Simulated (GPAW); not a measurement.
Input of a GPAW 26.7.0 run:

The input run.py:

```python
from ase import Atoms
from ase.filters import FrechetCellFilter
from ase.io import write
from ase.optimize import BFGS
from ase.units import GPa
from gpaw import GPAW, PW, setup_paths

setup_paths.insert(0, '.')

atoms = Atoms(['Te', 'Nb'],
              cell=[[3.7029743866, 0.0, 0.0],
                    [-1.8514871933, 3.2068698884, 0.0],
                    [0.0, 0.0, 3.694211]],
              scaled_positions=[[0.6666666667, 0.3333333333, 0.0],
                                [0.0, 0.0, 0.5]],
              pbc=True)

calc = GPAW(mode=PW(600),
            xc='PBEsol',
            kpts={'size': (7, 7, 6), 'gamma': True},
            occupations={'name': 'fermi-dirac', 'width': 0.05},
            nbands=20,
            convergence={'density': 1e-05, 'forces': 0.0001},
            maxiter=150,
            txt='gpaw.txt')
atoms.calc = calc
opt = BFGS(FrechetCellFilter(atoms, scalar_pressure=20 * GPa), trajectory='relax.traj', logfile='-')
done = opt.run(fmax=0.02, steps=60)
calc.write('gs.gpw')
write('result.traj', atoms)
print('Converged:', done)
print('Cell:', atoms.cell.cellpar().round(4))
print('Volume:', round(atoms.get_volume(), 4))
print(atoms.get_scaled_positions().round(5))
```

Potentials or basis: PAW data sets generated in the run's folder for this functional, pw.

The run is started by

```bash
$ gpaw-setup -f PBEsol Nb Te
$ OMP_NUM_THREADS=1 python run.py
```

Problem. Predict the band gap on the k mesh.

Solution. None (metal or under the smearing width).

Problem. Estimate the relaxed cell.

Solution. a = 3.418 Å, b = 3.418 Å, c = 3.645 Å, α = 90.00°, β = 90.00°, γ = 120.00°.

The path:
| step | energy change (eV) | largest force (eV/Å) | pressure (GPa) | volume (Å³) |
| --- | --- | --- | --- | --- |
| 1 | 0.0000 | 0.0000 | -6.10 | 43.87 |
| 2 | -0.0295 | 0.0000 | 3.89 | 40.64 |
| 3 | 0.2873 | 0.0000 | 23.62 | 36.66 |
| 4 | 0.2042 | 0.0000 | 19.87 | 37.24 |
| 5 | 0.1891 | 0.0000 | 19.17 | 37.31 |
| 6 | 0.1909 | 0.0000 | 18.84 | 37.21 |
| 7 | 0.2124 | 0.0000 | 19.60 | 37.02 |
| 8 | 0.2275 | 0.0000 | 20.06 | 36.90 |
| 9 | 0.2302 | 0.0000 | 20.08 | 36.88 |

Caveat: the real-space grid changes only in steps as the cell moves; the volume moved by over 15 % at a fixed basis, so the end points are rough. The run has no spin-orbit coupling, so splittings on Te are missing.

The PBEsol cell relaxation behind this (2 atoms in its input) took 93 s of wall time on one thread of Arm Neoverse V2. The host was shared with other jobs, which can slow a run.
